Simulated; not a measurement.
Program: an electronic-structure code.

Input:

```yaml
crystal:
  lattice:
    - [-3.605, -6.244043, 0.0]
    - [5.4075, -3.122022, 0.0]
    - [0.0, 0.0, 5.46]
  atoms:
    - { symbol: Sn, position: [0.7495174, 0.54819837, -0.03292692] }
    - { symbol: S, position: [0.51132616, 0.67035832, 0.66079949] }
    - { symbol: S, position: [0.42545034, 0.31664174, 0.25822362] }
    - { symbol: Sn, position: [0.47407185, -0.02397044, 0.0120894] }
    - { symbol: S, position: [0.24987006, 0.11496609, 0.68990427] }
    - { symbol: S, position: [0.24923451, 0.76529367, 0.25356863] }
    - { symbol: Sn, position: [0.24949052, 0.48634638, -0.12453375] }
    - { symbol: S, position: [-0.01211901, 0.67081907, 0.66135116] }
    - { symbol: S, position: [0.07362584, 0.31646956, 0.25870911] }
    - { symbol: Sn, position: [0.02553149, -0.02377185, 0.01240536] }
    - { symbol: S, position: [0.75006851, 0.15782763, 0.80327061] }
    - { symbol: S, position: [0.7499179, 0.88081766, 0.29801682] }
    - { symbol: Sn, position: [0.74943474, 0.28880731, 0.39322989] }
basis:
  ecutwfc: 420.0
kpoints:
  mp_grid: { grid: [2, 2, 2] }
hamiltonian:
  xc: pbe
scf:
  occupations: { method: gaussian, width: 0.05 }
  lower_state_search: "off"
  max_iter: 73
neb:
  images: 3
  f_tol: 0.05
  initial_path: idpp
  max_iterations: 8
  final_atoms:
    - { symbol: Sn, position: [0.7267367, 0.52770348, -0.00824969] }
    - { symbol: S, position: [0.49737263, 0.73800684, 0.75052641] }
    - { symbol: S, position: [0.50116758, 0.38193282, 0.31046038] }
    - { symbol: Sn, position: [0.50146561, 0.01458759, 0.1236755] }
    - { symbol: S, position: [0.32009597, 0.18281229, 0.74183171] }
    - { symbol: S, position: [0.24391795, 0.82742923, 0.33994392] }
    - { symbol: Sn, position: [0.27612852, 0.52205333, -0.01231346] }
    - { symbol: S, position: [0.00276683, 0.61731013, 0.6973678] }
    - { symbol: S, position: [0.00296608, 0.33957826, 0.19601672] }
    - { symbol: Sn, position: [0.00269511, -0.05022979, 0.03408454] }
    - { symbol: S, position: [0.67185105, 0.18798863, 0.74419287] }
    - { symbol: S, position: [0.7609213, 0.83403154, 0.34325844] }
    - { symbol: Sn, position: [0.99529152, 0.21098815, -0.39260229] }
  order_check: true
  spring: -5.0
```

Run as:

```bash
$ dft run input.yaml --threads 1 --pin off --max-ram 3072MiB --backend cpu --events-out ev --progress --plain --runs-dir out
```

**Question.** What happens when this is run?

**Answer.** The program refused the input.

```
Error: invalid value for `neb.spring`: must be finite and > 0; got -5 eV/Å²
```

Timing: the PBE path search behind this (13 atoms in its input) lasted 0.05 s of wall time on one thread of AMD EPYC 7R43 (Zen 3), with a peak memory of 0.05 GiB. The host was shared with other jobs. The program was a development build.
